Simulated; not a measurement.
# AlO3 (doublet): from a generated start to a stationary point

Aim: relax a generated start of AlO3 (doublet) and see which bonds hold.

Method: UKS PBE0/def2-TZVP; program: unnamed code, Gaussian basis.

## 1. Where the work starts

4 atoms, charge 0, spin multiplicity 2.

Atoms are counted from 1 here; the program's logs count them from 0.

Bond lengths: Al1–O2 1.743 Å, Al1–O3 1.589 Å, Al1–O4 1.743 Å, O2–O4 1.396 Å. Angles: O2–Al1–O3 156.4°, O2–Al1–O4 47.2°, O3–Al1–O4 156.4°, Al1–O2–O4 66.4°, Al1–O4–O2 66.4°.

As a file:

```xyz
4

Al   -0.1709    0.2964   -0.0144
O     1.2305   -0.7364    0.0667
O    -0.9640    1.6715   -0.0812
O     0.0218   -1.4349    0.0388
```

The start was built by rule and, where that kept it together, relaxed with GFN2-xTB. Sticks and bond lists go by distance. 

## 2. Relaxation

in.yaml reads:

```yaml
crystal:
  periodic: [false, false, false]
  atoms:
    - {symbol: Al, position_ang: [-0.170942, 0.296386, -0.014399]}
    - {symbol: O, position_ang: [1.230492, -0.736432, 0.066715]}
    - {symbol: O, position_ang: [-0.964045, 1.671496, -0.081204]}
    - {symbol: O, position_ang: [0.021832, -1.434891, 0.038771]}
basis:
  gaussian: {orbitals: def2-TZVP}
magnetization: {spin_polarized: true, initial_magnetization: 1}
hamiltonian: {xc: pbe0}
relax: {f_tol: 0.004, max_steps: 80}
```

Command:

```bash
dft run in.yaml --threads 1 --pin off --events-out ev --progress --plain --max-ram 2176MiB
```

Standard output, cut to the lines that bear on the results:

```text
Functional definition: PBE0
  name "PBE0"
  cite "Adamo & Barone, J. Chem. Phys. 110, 6158 (1999) doi:10.1063/1.478522"
  cite "Perdew, Burke & Ernzerhof, Phys. Rev. Lett. 77, 3865 (1996) doi:10.1103/PhysRevLett.77.3865"
  parent pbe
[...]
732 factors; their error is unknown
[...]
mean field -12728.13121622 eV, -467.7501947591 hartree, gradient 4.1e-6 eV, S^2 0.757370; 11 other end points of the search recorded, 0 dependent functions left out
[...]
reference -12728.13124408 eV, -467.7501957827 hartree; 19, 18 occupied and 111, 112 virtual orbitals, 732 factors
relax step   1: F+E_penalty+E_count = -12728.13121622 eV  Δ(F+E_penalty+E_count) = +0.000e0 eV  max|allowed force component| = 2.408e0 eV/Å  Δτ_max = 0.0000 Å  (278 SCF iters, accepted)
[...]
relax step   5: F+E_penalty+E_count = -12728.31015492 eV  Δ(F+E_penalty+E_count) = -8.167e-4 eV  max|allowed force component| = 2.338e-2 eV/Å  Δτ_max = 0.0038 Å  (41 SCF iters, accepted)
[...]
relax step   6: F+E_penalty+E_count = -12728.31016399 eV  Δ(F+E_penalty+E_count) = -9.068e-6 eV  max|allowed force component| = 5.002e-4 eV/Å  Δτ_max = 0.0003 Å  (31 SCF iters, accepted)
732 factors; their error is unknown
[...]
mean field -12728.31016399 eV, -467.7567709680 hartree, gradient 1.7e-5 eV, S^2 0.757196; 2 other end points of the search recorded, 0 dependent functions left out
[...]
reference -12728.31019163 eV, -467.7567719839 hartree; 19, 18 occupied and 111, 112 virtual orbitals, 732 factors
Total energy: -12728.31019163 eV, -467.7567719839 hartree
Atom 0 at    -0.196458     0.340626    -0.016548 Å, force    -0.000288     0.000500    -0.000024 eV/Å
Atom 1 at     1.235491    -0.794511     0.068442 Å, force    -0.000346    -0.000314    -0.000005 eV/Å
Atom 2 at    -0.991276     1.718710    -0.083498 Å, force     0.000189    -0.000328     0.000016 eV/Å
Atom 3 at     0.069580    -1.468266     0.041487 Å, force     0.000445     0.000143     0.000013 eV/Å
Dipole moment:     0.426686    -0.739803     0.035941 e Å
```

Wall time 55 s (1 thread of Arm Neoverse V2, shared host); peak memory 0.34 GiB.

Along the way:

```csv
step,energy from step 1 (eV),largest force component (eV/Å)
1,0.0000,2.4075
2,-0.1120,1.5243
3,-0.1781,0.1812
4,-0.1772,0.3000
5,-0.1789,0.0234
6,-0.1789,0.0005
```

Close pairs (by a distance rule), those that changed most:

| bond | before (Å) | after (Å) | change (Å) |
| --- | --- | --- | --- |
| Al1–O2 | 1.743 | 1.829 | +0.086 |
| Al1–O4 | 1.743 | 1.829 | +0.086 |
| O2–O4 | 1.396 | 1.347 | -0.049 |
| Al1–O3 | 1.589 | 1.592 | +0.003 |

Mulliken charges at the end point, from the report:

```csv
atom,value (e)
Al1,0.65
O2,-0.08
O3,-0.49
O4,-0.08
```

At the end: Bond lengths: Al1–O2 1.829 Å, Al1–O3 1.592 Å, Al1–O4 1.829 Å, O2–O4 1.347 Å. Angles: O2–Al1–O3 158.4°, O2–Al1–O4 43.2°, O3–Al1–O4 158.4°, Al1–O2–O4 68.4°, Al1–O4–O2 68.4°.

## 3. Outcome

| quantity | value |
| --- | --- |
| steps | 6 |
| energy gained | 0.179 eV |
| shift from the start (rms) | 0.056 Å |
| total energy | -12728.3102 eV |
| dipole moment | 4.11 D |
| ⟨S²⟩ | 0.757 |

What this shows: The bonds of the start are those of the end. Al1–O2 went from 1.743 to 1.829 Å. No vibrations were run, so this is a stationary point, not a proven minimum, and this spin need not be the ground state's.
